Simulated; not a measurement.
# ZrAg2 (P1): convergence with wavefunction cutoff

Aim: find how far wavefunction cutoff must go before the results for ZrAg2 settle, at r2SCAN. This setting moves, with any that are tied to it; all else stays.

All numbers are computed with an electronic-structure code; they aren't measurements. Logs are shortened: lines on timing, memory, paths and dates and some standing lists are left out, and cuts for length are marked.

## 1. The cell of the first run

The typed cell holds 3 atoms: a = 5.155 Å, b = 5.155 Å, c = 5.155 Å, α = 139.80°, β = 139.80°, γ = 58.16°.

The cell comes from a database or a generator and needn't be the stable form of this composition.

The cell isn't the ideal one: atoms moved at random, drawn with an rms of 0.05 Å.

## 2. With wavefunction cutoff 400 eV

Input file input.yaml:

```yaml
crystal:
  lattice:
    - [-1.771670475, 1.771670475, 4.50491793]
    - [1.771670475, -1.771670475, 4.50491793]
    - [1.771670475, 1.771670475, -4.50491793]
  atoms:
    - { symbol: Ag, position: [0.334422, 0.328881, 0.002208] }
    - { symbol: Ag, position: [0.668412, 0.671869, -0.001651] }
    - { symbol: Zr, position: [-0.003147, 0.004779, -0.008411] }
hamiltonian:
  xc: r2scan
  pseudopotentials: { kind: nc }
kpoints:
  mp_grid: { grid: [6, 6, 8] }
scf:
  occupations: { method: gaussian, width: 0.05 }
output:
  forces: true
  stress: true
  eigenvalues: true
basis:
  ecutwfc: "400 eV"
```

Potentials or basis: NC.

The run is started by

```bash
$ dft run input.yaml --threads 2 --pin off --max-ram 5632MiB --backend cpu --events-out ev --progress --plain --runs-dir out
```

Wall time 11 s (2 threads of Intel Xeon 6975P-C (Granite Rapids), shared host); peak memory 0.5 GiB.

Results:

```
Free energy            : -9635.9123 eV
Pressure               : -1.4 GPa
Largest force          : 0.408 eV/Å
Band gap on the k mesh : none (metal or under the smearing width)
```

## 3. With wavefunction cutoff 500 eV

Edit input.yaml of step 2 so:

```diff
@@ -21,2 +21,2 @@
 basis:
-  ecutwfc: "400 eV"
+  ecutwfc: "500 eV"
```

Potentials or basis: NC.

The run is started by

```bash
$ dft run input.yaml --threads 2 --pin off --max-ram 5632MiB --backend cpu --events-out ev --progress --plain --runs-dir out
```

It took 14 s on 2 threads of Intel Xeon 6975P-C (Granite Rapids), shared host; peak memory 0.59 GiB.

Results:

| Quantity | Value |
| --- | --- |
| Free energy | -9686.8884 eV |
| Pressure | -2.9 GPa |
| Largest force | 0.668 eV/Å |
| Band gap on the k mesh | none (metal or under the smearing width) |

## 4. With wavefunction cutoff 600 eV

Edit input.yaml of step 3 so:

```diff
@@ -21,2 +21,2 @@
 basis:
-  ecutwfc: "500 eV"
+  ecutwfc: "600 eV"
```

The run is started by

```bash
$ dft run input.yaml --threads 2 --pin off --max-ram 5632MiB --backend cpu --events-out ev --progress --plain --runs-dir out
```

It took 19 s on 2 threads of Intel Xeon 6975P-C (Granite Rapids), shared host; peak memory 0.61 GiB.

What came out:

| Quantity | Value |
| --- | --- |
| Free energy | -9709.1569 eV |
| Pressure | 0.0 GPa |
| Largest force | 0.318 eV/Å |
| Band gap on the k mesh | none (metal or under the smearing width) |

## 5. With wavefunction cutoff 700 eV

Edit input.yaml of step 4 so:

```diff
@@ -21,2 +21,2 @@
 basis:
-  ecutwfc: "600 eV"
+  ecutwfc: "700 eV"
```

The run is started by

```bash
$ dft run input.yaml --threads 2 --pin off --max-ram 5632MiB --backend cpu --events-out ev --progress --plain --runs-dir out
```

It took 19 s on 2 threads of Intel Xeon 6975P-C (Granite Rapids), shared host; peak memory 0.65 GiB.

What came out:

- Free energy: -9718.5163 eV
- Pressure: 0.0 GPa
- Largest force: 0.398 eV/Å
- Band gap on the k mesh: none (metal or under the smearing width)

## 6. With wavefunction cutoff 850 eV

Edit input.yaml of step 5 so:

```diff
@@ -21,2 +21,2 @@
 basis:
-  ecutwfc: "700 eV"
+  ecutwfc: "850 eV"
```

Potentials or basis: NC.

The run is started by

```bash
$ dft run input.yaml --threads 2 --pin off --max-ram 5632MiB --backend cpu --events-out ev --progress --plain --runs-dir out
```

Run time: 28 s. Hardware: 2 threads of Intel Xeon 6975P-C (Granite Rapids), shared host; peak memory 0.8 GiB.

The run converged. Its results:

* Free energy: -9722.9016 eV
* Pressure: 0.1 GPa
* Largest force: 0.351 eV/Å
* Band gap on the k mesh: none (metal or under the smearing width)

## 7. With wavefunction cutoff 1000 eV

Edit input.yaml of step 6 so:

```diff
@@ -21,2 +21,2 @@
 basis:
-  ecutwfc: "850 eV"
+  ecutwfc: "1000 eV"
```

The run is started by

```bash
$ dft run input.yaml --threads 2 --pin off --max-ram 5632MiB --backend cpu --events-out ev --progress --plain --runs-dir out
```

Run time: 28 s. Hardware: 2 threads of Intel Xeon 6975P-C (Granite Rapids), shared host; peak memory 0.96 GiB.

Results (log left out):

```yaml
Free_energy: -9723.7220 eV
Pressure: 0.1 GPa
Largest_force: 0.357 eV/Å
Band_gap_on_the_k_mesh: none (metal or under the smearing width)
```

## 8. With wavefunction cutoff 1200 eV

Edit input.yaml of step 7 so:

```diff
@@ -21,2 +21,2 @@
 basis:
-  ecutwfc: "1000 eV"
+  ecutwfc: "1200 eV"
```

The run is started by

```bash
$ dft run input.yaml --threads 2 --pin off --max-ram 5632MiB --backend cpu --events-out ev --progress --plain --runs-dir out
```

Wall time 39 s (2 threads of Intel Xeon 6975P-C (Granite Rapids), shared host); peak memory 1.2 GiB.

The run converged. Its results:

| Quantity | Value |
| --- | --- |
| Free energy | -9723.8288 eV |
| Pressure | 0.1 GPa |
| Largest force | 0.355 eV/Å |
| Band gap on the k mesh | none (metal or under the smearing width) |

## 9. With wavefunction cutoff 1400 eV

Edit input.yaml of step 8 so:

```diff
@@ -21,2 +21,2 @@
 basis:
-  ecutwfc: "1200 eV"
+  ecutwfc: "1400 eV"
```

Potentials or basis: NC.

The run is started by

```bash
$ dft run input.yaml --threads 2 --pin off --max-ram 5632MiB --backend cpu --events-out ev --progress --plain --runs-dir out
```

Run time: 51 s. Hardware: 2 threads of Intel Xeon 6975P-C (Granite Rapids), shared host; peak memory 1.4 GiB.

It converged, with:

* Free energy: -9723.8306 eV
* Pressure: 0.1 GPa
* Largest force: 0.355 eV/Å
* Band gap on the k mesh: none (metal or under the smearing width)

## 10. With wavefunction cutoff 1700 eV

Edit input.yaml of step 9 so:

```diff
@@ -21,2 +21,2 @@
 basis:
-  ecutwfc: "1400 eV"
+  ecutwfc: "1700 eV"
```

Potentials or basis: NC.

The run is started by

```bash
$ dft run input.yaml --threads 2 --pin off --max-ram 5632MiB --backend cpu --events-out ev --progress --plain --runs-dir out
```

Output:

```text
Warning: RAYON_NUM_THREADS=2 ignored (pool sized by the plan → 2); use --threads N
basis.fft_grid_basis auto: the FFT boxes are laid along the combinations [[1, 0, 1], [0, 1, 1], [0, 0, 1]] of the cell's own vectors, 3.543, 3.543 and 5.155 Å long. The dense box has 48×48×72 points. Along the cell's own vectors, as sized, it would have 72×72×72, 2.25 times as many. basis.fft_grid_basis: typed keeps the cell's own vectors: state it where this run's energies or levels are differenced outside the engine with another run's, or held beside a run that keeps those vectors.
Engine: dft, x86_64-unknown-linux-gnu
Pseudopotentials: kind: nc
Pseudopotential: Ag, nc, valence charge 19, recommended cutoff 1230 eV (normal), Ag.nc.paw
Pseudopotential: Zr, nc, valence charge 12, recommended cutoff 1150 eV (normal), Zr.nc.paw
Functional definition: r2SCAN
  parameter k0 = 0.174
  parameter k1 = 0.065
  parameter a1 = 4.9479
  exchange = r2scan_x(k0 = k0, k1 = k1, a1 = a1)
  correlation = r2scan_c
Crystal: 3 atoms, lattice volume = 56.560 Å³
Basis set: ecut = 1700 eV, 9035 PW (Γ), FFT grids on a1+a3, a2+a3, a3, exchange–correlation on 192×192×288 points (64 copies of the dense FFT grid, shifted against one another)
Bands: 30, of which v1, the nominal top of the filled ones, is band 25 counted from 1 (24 counted from 0)
Symmetry: 1 space group operations
Space group: P1 (ITA 1), of the structure as read, at distance tolerance 3.8e-5 Å
k-points: 148 of 288 (time reversal used)
Non-local potential: Ag, projectors of the file, l = 0: 2, l = 1: 2, l = 2: 2, l = 3: 1
Non-local potential: Zr, projectors of the file, l = 0: 2, l = 1: 2, l = 2: 2, l = 3: 1
[... 13 lines left out ...]
SCF iter  10: F=-9723.831087 eV  HF=-9723.831087 eV  |F-HF|=5.96e-9  |Δ(HF+E_count)|=   1.88e-7  Δρ=4.23e-6  dr2=6.71e-9  dr2_τ=4.32e-9  ethr=2.00e-10  ⟨swp⟩=12.6  Hψ=22871  notcnv=0
SCF 1 converged in 10 iterations: F = -9723.831087 eV  dr2 = 6.71e-9
SCF converged after 10 iterations
Free energy (F): -9723.831087 eV
Harris-Foulkes:  -9723.831087 eV  (|F-HF|=5.96e-9)
Internal energy: -9723.828505 eV  (E = F + TS)
E sigma→0 (E₀):  -9723.829796 eV
Entropy (-TS):   -0.002582 eV (-0.861 meV/atom)
Fermi energy:    16.800356 eV
--- Per-component energies (eV) ---
  E_band       = -639.454461
  E_kinetic    = 3282.139277
  E_local      = -7711.295577  (includes V_loc(G=0)·N_el)
  E_nonlocal   = 418.407366
  E_hartree    = 2348.384160
  E_xc         = -1438.135012
  E_vxc        = -1420.350610  (∫ρ·V_xc dr)
  E_vtau       = 94.878389  (kinetic-family band-sum trace: ∫τ·v_τ [+ j·A + Jᵃ·Aᵃ] dr)
  E_ewald      = -6623.328717
  E_smearing   = -0.002582  (= −TS)
  E_closure    = -0.000000  (closes the sum)
  Σ components = -9723.831087   (vs F -9723.831087, Δ=0.00e0)
--- Forces (eV/Å), atoms counted from 1 ---
  atom   1  Ag     0.02983315    -0.14538409    -0.03992498
  atom   2  Ag    -0.03142760    -0.00185570     0.35363791
  atom   3  Zr     0.00159472     0.14722724    -0.31368153
  max |Σ_I F_I| component: 3.14e-5 eV/Å
--- Stress (GPa, compression-positive) ---
        0.266909       0.118839      -0.055629
        0.118839       0.186328      -0.056902
       -0.055629      -0.056902      -0.134812
  P = ⅓ Tr σ = 0.1061 GPa (1.061 kbar)
--- Band table (eV; the first three rows and the last of 148) ---
  k-point 0: bands = ["-78.6836", "-78.6512", "-41.3337", "-41.2787", "-41.2629", "-41.2618", "-41.1962", "-41.1956", "-34.5003", "-11.9525", "-11.6687", "-11.6675", "8.9390", "10.3417", "10.7864", "10.8665", "11.1375", "11.3130", "11.3534", "11.3818", "11.5929", "11.5960", "12.3296", "14.9063", "16.5516", "17.6505", "17.6544", "19.2056", "19.7189", "23.6161"]
  k-point 1: bands = ["-78.6832", "-78.6515", "-41.3330", "-41.2873", "-41.2646", "-41.2491", "-41.2024", "-41.1961", "-34.4959", "-11.9460", "-11.6992", "-11.6959", "9.3999", "10.4561", "10.7361", "10.8063", "11.0972", "11.1688", "11.3073", "11.3527", "11.5792", "11.8457", "12.2859", "15.2398", "16.7623", "17.2244", "17.3431", "19.2736", "20.3554", "23.6433"]
  k-point 2: bands = ["-78.6823", "-78.6520", "-41.3301", "-41.2935", "-41.2691", "-41.2438", "-41.2083", "-41.1961", "-34.4855", "-11.9319", "-11.7684", "-11.7632", "10.0981", "10.5708", "10.7153", "10.7471", "11.1034", "11.2367", "11.2670", "11.4031", "11.9135", "12.0639", "12.3759", "15.7637", "16.4477", "17.0877", "17.4970", "18.1693", "20.9933", "23.7413"]
  k-point 147: bands = ["-78.6831", "-78.6517", "-41.3138", "-41.2990", "-41.2646", "-41.2639", "-41.1945", "-41.1939", "-34.4984", "-11.9639", "-11.6673", "-11.6661", "9.9580", "9.9839", "10.5480", "10.9937", "11.0381", "11.0596", "11.4136", "11.7954", "11.7984", "11.8090", "12.1430", "12.7768", "16.5552", "18.7216", "18.9178", "18.9180", "19.7402", "22.0275"]
```

It took 67 s on 2 threads of Intel Xeon 6975P-C (Granite Rapids), shared host; peak memory 1.7 GiB.

Results:

- Free energy: -9723.8311 eV
- Pressure: 0.1 GPa
- Largest force: 0.355 eV/Å
- Band gap on the k mesh: none (metal or under the smearing width)

## 11. Result

```
wavefunction cutoff  energy less the tightest run, at zero smearing (meV/atom)  pressure (GPa)  largest force (eV/Å)  SCF cycles  CPU time (s)  peak memory (GiB)
             400 eV                                                   29306.26           -1.44                 0.408          10            21                0.5
             500 eV                                                   12314.20           -2.89                 0.668          10            27               0.59
             600 eV                                                    4891.38            0.02                 0.318          11            37               0.61
             700 eV                                                    1771.60           -0.02                 0.398          10            37               0.65
             850 eV                                                     309.83            0.14                 0.351          10            55                0.8
            1000 eV                                                      36.35            0.09                 0.357          10            56               0.96
            1200 eV                                                       0.77            0.11                 0.355          10            77                1.2
            1400 eV                                                       0.15            0.11                 0.355          10           100                1.4
            1700 eV                                                       0.00            0.11                 0.355          10           130                1.7
```

Against the tightest run, the energy stays within 1 meV/atom from 1200 eV on; the pressure stays within 0.1 GPa from 850 eV on; the largest force stays within 0.005 eV/Å from 850 eV on. The tightest run that finished is the yardstick and may itself not be fully converged.

